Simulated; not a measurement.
A run of the program is set up as follows.

The input input.yaml:

```yaml
crystal:
  lattice:
    - [3.0531438851, 0.0, 0.0]
    - [-1.5265719425, 2.6441001659, 0.0]
    - [0.0, 0.0, 6.450592]
  atoms:
    - { symbol: Mo, position: [0.001025, -0.001213, 0.002152] }
    - { symbol: Ti, position: [-0.006163, -0.019234, 0.500418] }
    - { symbol: B, position: [0.670054, 0.332613, 0.255785] }
    - { symbol: B, position: [0.65855, 0.330043, 0.746174] }
    - { symbol: B, position: [0.317889, 0.663038, 0.253724] }
    - { symbol: B, position: [0.344011, 0.668072, 0.743253] }
hamiltonian:
  xc: pbe
  pseudopotentials: { kind: paw }
kpoints:
  mp_grid: { grid: [10, 10, 4] }
scf:
  occupations: { method: fermi_dirac, width: 0.05 }
output:
  forces: true
  stress: true
  eigenvalues: true
```

Potentials or basis: built-in PAW.

Command:

```sh
$ dft run input.yaml --threads 2 --pin off --max-ram 5120MiB --backend cpu --events-out ev --progress --plain --runs-dir out
```

**Question.** Estimate the largest force.

**Answer.** 0.895 eV/Å.

**Question.** Predict the pressure.

**Answer.** -0.5 GPa.

Stress tensor (GPa, compression positive):
```
-0.03  0.08 -0.12
 0.08 -0.24 -0.04
-0.12 -0.04 -1.20
```

Timing: the PBE single point behind this (6 atoms in its input) took 14 s on 2 threads of Arm Neoverse V1, with a peak memory of 0.54 GiB. The host was shared, so the time is rough. The program was a development build.
